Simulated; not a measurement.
# ThTe: stress in a strained cell

Aim: deform ThTe (x and y strained by +1 %, z held) and compute stress, forces and field gradients with LAPW, PAW and all-electron datasets made for the crystal.

Computed with an electronic-structure code (DFT PBE, scalar-relativistic, unless a step's input says otherwise).

**1. The system as given**

The structure is cubic, space group Pm-3m (No. 221). The conventional cell has a = 3.827 Å, b = 3.827 Å, c = 3.827 Å, α = 90.00°, β = 90.00°, γ = 90.00°. Th (site symmetry m-3m) is surrounded by 8 Te at 3.31 Å. Te (site symmetry m-3m) is surrounded by 8 Th at 3.31 Å.

Structure file:

```
Th Te
1.0
     3.82700    0.00000    0.00000
     0.00000    3.82700    0.00000
     0.00000    0.00000    3.82700
Th Te
1 1
Direct
  0.00000 0.00000 0.00000
  0.50000 0.50000 0.50000
```

Atoms are numbered in the order of the input: Th1, Te2.

**2. After the deformation**

Space group Pm-3m before, P4/mmm after.

**3. LAPW, all electrons**

input.yaml reads:

```yaml
crystal:
  lattice:
    - [3.86527, 0.0, 0.0]
    - [0.0, 3.86527, 0.0]
    - [0.0, 0.0, 3.827]
  atoms:
    - { symbol: Th, position: [0.0, 0.0, 0.0] }
    - { symbol: Te, position: [0.5, 0.5, 0.5] }
kpoints:
  mp_grid: { grid: [9, 9, 9] }
scf:
  occupations: { method: fermi_dirac, width: 0.05 }
hamiltonian:
  xc: pbe
  pseudopotentials: { kind: all_electron, lapw: { basis_error: 0.0005 } }
output:
  forces: true
  stress: true
  eigenvalues: true
```

The run is started by

```console
dft run input.yaml --threads 1 --pin off --max-ram 2048MiB --backend cpu --events-out ev --progress --plain --runs-dir out
```

Output:

```text
LAPW: plane waves up to 6.577 Å⁻¹, error target 5.0e-4 eV per atom; small_component_spin mean_spin; Te in spheres of 1.673 Å, 24 of its electrons in bands, Dirac shells []; Th in spheres of 1.664 Å, 30 of its electrons in bands, Dirac shells []
Engine: dft
Pseudopotentials: kind: all_electron
Pseudopotential: Th, LAPW, valence charge 30, Koelling and Harmon's equation, gaussian nucleus
Pseudopotential: Te, LAPW, valence charge 24, Koelling and Harmon's equation, gaussian nucleus
Functional definition: PBE
  parameter kappa = 0.804
  parameter beta = 0.06672455060314922
  exchange = pbe_x(kappa = kappa, mu = beta*pi^2/3)
  correlation = pbe_c(beta = beta)
Crystal: 2 atoms, lattice volume = 57.177 Å³
Basis set: ecut = 164.82871500387068 eV, 257 PW (Γ), exchange–correlation at level 2
Bands: 33, of which v1, the nominal top of the filled ones, is band 27 counted from 1 (26 counted from 0)
Symmetry: 16 space group operations
Space group: P4/mmm (ITA 123), of the structure as read, at distance tolerance 3.9e-5 Å
k-points: 75 of 729
Non-local potential: Th, projectors of the file, none
Non-local potential: Te, projectors of the file, none
Initial density: superposition of atomic densities (chi_scale 0.1, normalization cell, long waves kept (reshape's long-wave potential 0.00 eV rms))
Initial wavefunctions: plane waves of lowest kinetic energy (no species holds an atomic orbital)
Functional: x = pbe(κ = 0.804, μ = 0.2195149727645171), c = pbe(β = 0.06672455060314922)
iter 1 solved again at ethr=1.29e-4 eV; its pass at ethr=1.00e-1 eV (dr2=6.95e-2 eV) is discarded
SCF iter   1: F=—  HF=-904189.395736 eV  |F-HF|=—  |Δ(HF+E_count)|=         —  Δρ=9.39e-3  dr2=6.96e-2  ethr=1.29e-4  ⟨swp⟩=3.0  Hψ=16759  notcnv=0
preconditioner: auto → Kerker (q_TF=auto, 2.702 Å⁻¹)  [metal: Δε(μ)=0.024 eV  Ē_g=10.944 eV  σ=0.050 eV  W_gap=0.12  n_scr=18 (ndim 8)  ℏωp=19.6 eV  f_vac=0.000  D(μ)=1.71/eV (n_scr^D=18)]
SCF iter   2: F=—  HF=-904189.343143 eV  |F-HF|=—  |Δ(HF+E_count)|=   5.26e-2  Δρ=6.81e-3  dr2=2.30e-2  ethr=1.29e-4  ⟨swp⟩=2.7  Hψ=8390  notcnv=0
SCF iter   3: F=—  HF=-904189.342164 eV  |F-HF|=—  |Δ(HF+E_count)|=   9.79e-4  Δρ=4.90e-3  dr2=1.18e-2  ethr=4.25e-5  ⟨swp⟩=2.0  Hψ=7916  notcnv=0
SCF iter   4: F=—  HF=-904189.346239 eV  |F-HF|=—  |Δ(HF+E_count)|=         —  Δρ=1.38e-3  dr2=1.40e-3  ethr=2.18e-5  ⟨swp⟩=2.0  Hψ=7899  notcnv=0
the basis was enlarged: its passes take 435.5 KiB over the memory plan, 1 of 1 planned eigensolver slots
SCF iter   5: F=—  HF=-904189.346538 eV  |F-HF|=—  |Δ(HF+E_count)|=   2.99e-4  Δρ=5.53e-4  dr2=2.52e-4  ethr=2.60e-6  ⟨swp⟩=2.0  Hψ=7904  notcnv=0
SCF iter   6: F=—  HF=-904189.346600 eV  |F-HF|=—  |Δ(HF+E_count)|=   6.21e-5  Δρ=1.93e-4  dr2=5.98e-5  ethr=4.66e-7  ⟨swp⟩=2.0  Hψ=7900  notcnv=0
SCF iter   7: F=—  HF=-904189.346584 eV  |F-HF|=—  |Δ(HF+E_count)|=   1.63e-5  Δρ=1.43e-4  dr2=3.38e-5  ethr=1.11e-7  ⟨swp⟩=2.0  Hψ=7899  notcnv=0
SCF iter   8: F=—  HF=-904189.346578 eV  |F-HF|=—  |Δ(HF+E_count)|=   6.17e-6  Δρ=4.76e-5  dr2=3.50e-6  ethr=6.26e-8  ⟨swp⟩=2.0  Hψ=7899  notcnv=0
iter 9 solved again at ethr=2.77e-10 eV; its pass at ethr=6.47e-9 eV (dr2=1.50e-7 eV) is discarded
SCF iter   9: F=—  HF=-904189.346577 eV  |F-HF|=—  |Δ(HF+E_count)|=   1.17e-6  Δρ=1.85e-5  dr2=1.50e-7  ethr=2.77e-10  ⟨swp⟩=2.0  Hψ=12952  notcnv=0
SCF iter  10: F=-904189.346577 eV  HF=-904189.346577 eV  |F-HF|=8.15e-9  |Δ(HF+E_count)|=   4.71e-8  Δρ=4.45e-6  dr2=1.44e-8  ethr=2.77e-10  ⟨swp⟩=2.9  Hψ=7989  notcnv=0
SCF 1 converged in 10 iterations: F = -904189.346577 eV  dr2 = 1.44e-8
SCF converged after 10 iterations
Free energy (F): -904189.346577 eV
Harris-Foulkes:  -904189.346577 eV  (|F-HF|=8.15e-9)
Internal energy: -904189.334603 eV  (E = F + TS)
E sigma→0 (E₀):  -904189.340590 eV
Entropy (-TS):   -0.011974 eV (-5.987 meV/atom)
Fermi energy:    19.566979 eV
--- Per-component energies (eV) ---
  E_band       = -3042.428158
  E_kinetic    = 1054142.101799
  E_xc         = -17231.328514
  E_electrostatic = -1941100.107888  (all electrons and nuclei)
  E_smearing   = -0.011974  (= −TS)
  E_closure    = 0.000000  (closes the sum)
  E_atoms      = -904176.818431  (free atoms, spherical and without spin; not in F)
  Σ components = -904189.346577   (vs F -904189.346577, Δ=0.00e0)
  Basis errors (estimates in eV, not in F): energy 1.9e-4 per atom: plane waves 1.7e-4 (8.6e-5 summed), levels above the bands 8.3e-19, relativity 1.6e-8, radial functions 1.9e-5, core shells 3.5e-8; eigenvalues (radial functions only) 7.9e-7; not estimated: angular momenta, meshes, grids; target (lapw.basis_error) 5.0e-4; muffin-tin radii Te 1.673 Å, Th 1.664 Å
--- Forces (eV/Å), atoms counted from 1 ---
  atom   1  Th    -0.00000000     0.00000000     0.00000000
  atom   2  Te    -0.00000000     0.00000000     0.00000000
  max |Σ_I F_I| component: 1.01e-29 eV/Å
--- Stress (GPa, compression-positive) ---
       -0.267568      -0.000000      -0.000000
       -0.000000      -0.267568      -0.000000
       -0.000000      -0.000000       0.909270
  P = ⅓ Tr σ = 0.1247 GPa (1.247 kbar)
--- Band table (eV; the first three rows and the last of 75) ---
  k-point 0: bands = ["-256.7857", "-164.5707", "-164.5707", "-164.5688", "-140.5717", "-90.6122", "-90.6122", "-90.6106", "-65.1691", "-65.1678", "-65.1678", "-65.1293", "-65.1264", "-20.5858", "-17.9539", "-17.9521", "-17.9521", "-17.9493", "-17.9481", "1.7330", "1.7330", "1.7726", "6.5082", "17.5165", "17.5250", "17.5250", "17.5347", "17.6285", "20.8725", "20.8725", "20.9015", "21.0138", "21.3342"]
  k-point 1: bands = ["-256.7857", "-164.5707", "-164.5707", "-164.5688", "-140.5717", "-90.6122", "-90.6122", "-90.6107", "-65.1691", "-65.1678", "-65.1678", "-65.1293", "-65.1264", "-20.5818", "-17.9539", "-17.9524", "-17.9524", "-17.9493", "-17.9472", "1.6385", "1.7453", "1.7453", "6.6817", "16.5338", "17.4243", "17.4243", "17.5932", "18.2221", "20.8206", "20.8544", "20.8544", "21.2958", "21.5905"]
  k-point 2: bands = ["-256.7857", "-164.5707", "-164.5707", "-164.5688", "-140.5717", "-90.6122", "-90.6122", "-90.6107", "-65.1691", "-65.1678", "-65.1678", "-65.1293", "-65.1263", "-20.5716", "-17.9538", "-17.9530", "-17.9530", "-17.9492", "-17.9450", "1.3292", "1.7768", "1.7768", "7.1192", "15.1568", "17.1664", "17.1664", "17.8131", "19.1219", "20.5825", "20.8387", "20.8387", "21.2106", "21.7965"]
  k-point 74: bands = ["-256.7857", "-164.5707", "-164.5707", "-164.5688", "-140.5717", "-90.6123", "-90.6123", "-90.6107", "-65.1692", "-65.1678", "-65.1678", "-65.1290", "-65.1260", "-20.4963", "-17.9574", "-17.9560", "-17.9558", "-17.9394", "-17.9374", "1.2402", "1.2650", "1.2705", "8.3084", "13.8778", "13.8904", "14.0930", "20.8859", "20.9274", "20.9310", "21.5347", "21.5528", "21.5606", "21.5931"]
```

It took 13 s on 1 thread of AMD EPYC 9R14 (Zen 4), shared host; peak memory 0.52 GiB.

This run gives: pressure 0.12 GPa; no gap.

**4. PAW on the default files**

Changes to input.yaml since step 3:

```diff
@@ -14,3 +14,3 @@
   xc: pbe
-  pseudopotentials: { kind: all_electron, lapw: { basis_error: 0.0005 } }
+  pseudopotentials: { kind: paw }
 output:
@@ -19 +19,2 @@
   eigenvalues: true
+  efg: { contact_densities: true }
```

The run is started by

```console
dft run input.yaml --threads 1 --pin off --max-ram 2048MiB --backend cpu --events-out ev --progress --plain --runs-dir out
```

Output:

```text
Te, Th: output.efg is read without spin–orbit coupling, which moves field gradients at and beside such atoms by some per cent and up to a factor of two; PAW files take it under magnetization.noncollinear and magnetization.spin_orbit
[... 1 set-up line as earlier in the session ...]
Pseudopotentials: kind: paw
Pseudopotential: Th, paw, valence charge 12, recommended cutoff 420 eV (normal)
Pseudopotential: Te, paw, valence charge 16, recommended cutoff 420 eV (normal)
[... 5 set-up lines as earlier in the session ...]
Crystal: 2 atoms, lattice volume = 57.177 Å³
Basis set: ecut = 420 eV, 1125 PW (Γ), exchange–correlation on 54×54×54 points (8 copies of the dense FFT grid, shifted against one another)
Bands: 18, of which v1, the nominal top of the filled ones, is band 14 counted from 1 (13 counted from 0)
[... 2 set-up lines as earlier in the session ...]
k-points: 75 of 729
Non-local potential: Th, projectors of the file, l = 0: 3, l = 1: 2, l = 2: 2, l = 3: 3
Non-local potential: Te, projectors of the file, l = 0: 2, l = 1: 2, l = 2: 2, l = 3: 2
PAW form: soft (Blöchl's): semilocal exchange-correlation on the pseudo side does not see the compensation charge
PAW one-centre angular grid: Th, 590 points (default); XC on 64 Gauss nodes
PAW one-centre angular grid: Te, 590 points (default); XC on 64 Gauss nodes
Initial density: superposition of atomic densities (neutral atoms: chi_scale 0, normalization atom), corrected by the library's trained network
Initial wavefunctions: pseudopotential atomic-orbital guess
[... 1 set-up line as earlier in the session ...]
SCF iter   1: F=—  HF=-20215.812328 eV  |F-HF|=—  |Δ(HF+E_count)|=         —  Δρ=5.25e-3  dr2=1.38e-2  ethr=1.77e-3  ⟨swp⟩=5.6  Hψ=6234  notcnv=0
preconditioner: auto → Kerker (q_TF=auto, 2.422 Å⁻¹)  [metal: Δε(μ)=0.023 eV  Ē_g=10.981 eV  σ=0.050 eV  W_gap=0.12  n_scr=18 (ndim 8)  ℏωp=19.6 eV  f_vac=0.000  D(μ)=1.60/eV (n_scr^D=6)]
SCF iter   2: F=—  HF=-20215.810247 eV  |F-HF|=—  |Δ(HF+E_count)|=   2.08e-3  Δρ=3.16e-3  dr2=5.22e-3  ethr=4.92e-5  ⟨swp⟩=2.4  Hψ=2924  notcnv=0
SCF iter   3: F=—  HF=-20215.809537 eV  |F-HF|=—  |Δ(HF+E_count)|=   7.10e-4  Δρ=5.16e-4  dr2=1.57e-4  ethr=1.87e-5  ⟨swp⟩=2.2  Hψ=2338  notcnv=0
SCF iter   4: F=—  HF=-20215.809513 eV  |F-HF|=—  |Δ(HF+E_count)|=   2.35e-5  Δρ=1.97e-4  dr2=2.76e-5  ethr=5.62e-7  ⟨swp⟩=2.0  Hψ=2081  notcnv=0
SCF iter   5: F=—  HF=-20215.809537 eV  |F-HF|=—  |Δ(HF+E_count)|=   2.36e-5  Δρ=5.30e-5  dr2=8.11e-7  ethr=9.86e-8  ⟨swp⟩=2.0  Hψ=1695  notcnv=0
SCF iter   6: F=-20215.809537 eV  HF=-20215.809537 eV  |F-HF|=6.82e-8  |Δ(HF+E_count)|=   3.05e-7  Δρ=1.21e-5  dr2=8.73e-8  ethr=3.57e-10  ⟨swp⟩=8.0  Hψ=7546  notcnv=0
SCF 1 converged in 6 iterations: F = -20215.809537 eV  dr2 = 8.73e-8
SCF converged after 6 iterations
Free energy (F): -20215.809537 eV
Harris-Foulkes:  -20215.809537 eV  (|F-HF|=6.82e-8)
Internal energy: -20215.797560 eV  (E = F + TS)
E sigma→0 (E₀):  -20215.803548 eV
Entropy (-TS):   -0.011978 eV (-5.989 meV/atom)
Fermi energy:    15.345873 eV
--- Per-component energies (eV) ---
  E_band       = -183.318027
  E_kinetic    = 407.063476
  E_local      = -1369.664920  (includes V_loc(G=0)·N_el)
  E_nonlocal   = -151.919800
  E_hartree    = 821.018774
  E_xc         = -514.027715
  E_vxc        = -283.156299  (∫ρ·V_xc dr)
  E_paw        = -16711.732033  (= ΣΔE_a)
  E_vpaw       = -427.666439  (= ΣTr[D̂ρ^β])
  E_aug_tail   = -0.000186  (compensation charges beyond the density's cutoff)
  E_ewald      = -2696.535156
  E_smearing   = -0.011978  (= −TS)
  E_closure    = 0.000000  (closes the sum)
  Σ components = -20215.809537   (vs F -20215.809537, Δ=0.00e0)
--- Forces (eV/Å), atoms counted from 1 ---
  atom   1  Th     0.00000000     0.00000000     0.00000000
  atom   2  Te     0.00000000    -0.00000000    -0.00000000
  max |Σ_I F_I| component: 1.89e-29 eV/Å
--- Stress (GPa, compression-positive) ---
       -0.318839      -0.000000      -0.000000
       -0.000000      -0.318839      -0.000000
       -0.000000      -0.000000       0.857325
  P = ⅓ Tr σ = 0.0732 GPa (0.732 kbar)
--- PAW observables at the nuclei: V_zz in 10²¹ V/m², potentials from the cell's mean, atoms counted from 1 ---
  atom   1  Th V_zz =    +0.104765   η = 0.0000   by run symmetry: allowed
            electrostatic potential = -20420.031378 V   contact ρ = 31074717.328253 e/Å³
  atom   2  Te V_zz =    -0.856233   η = 0.0000   by run symmetry: allowed
            electrostatic potential = -8655.718324 V   contact ρ = 1468704.275679 e/Å³
--- Band table (eV; the first three rows and the last of 75) ---
  k-point 0: bands = ["-24.8155", "-22.1753", "-22.1734", "-22.1734", "-22.1708", "-22.1694", "-2.4906", "-2.4906", "-2.4508", "2.2880", "13.2980", "13.3037", "13.3037", "13.3162", "13.4073", "16.6406", "16.6406", "16.6694"]
  k-point 1: bands = ["-24.8115", "-22.1753", "-22.1736", "-22.1736", "-22.1708", "-22.1685", "-2.5847", "-2.4782", "-2.4782", "2.4613", "12.3136", "13.2034", "13.2034", "13.3746", "14.0028", "16.5892", "16.6231", "16.6231"]
  k-point 2: bands = ["-24.8013", "-22.1752", "-22.1743", "-22.1743", "-22.1707", "-22.1663", "-2.8937", "-2.4468", "-2.4468", "2.8985", "10.9365", "12.9462", "12.9462", "13.5945", "14.9013", "16.3529", "16.6080", "16.6080"]
  k-point 74: bands = ["-24.7261", "-22.1788", "-22.1773", "-22.1770", "-22.1609", "-22.1587", "-2.9826", "-2.9579", "-2.9526", "4.0880", "9.6574", "9.6699", "9.8726", "16.6554", "16.6965", "16.7001", "17.3002", "17.3184"]
```

It took 4.2 s on 1 thread of AMD EPYC 9R14 (Zen 4), shared host; peak memory 0.59 GiB.

In short: pressure 0.07 GPa; no gap; Vzz Th1 0.10 (η = 0.00), Te2 -0.86 (η = 0.00) (10²¹ V/m²).

(Continued in part 2 of 2.)
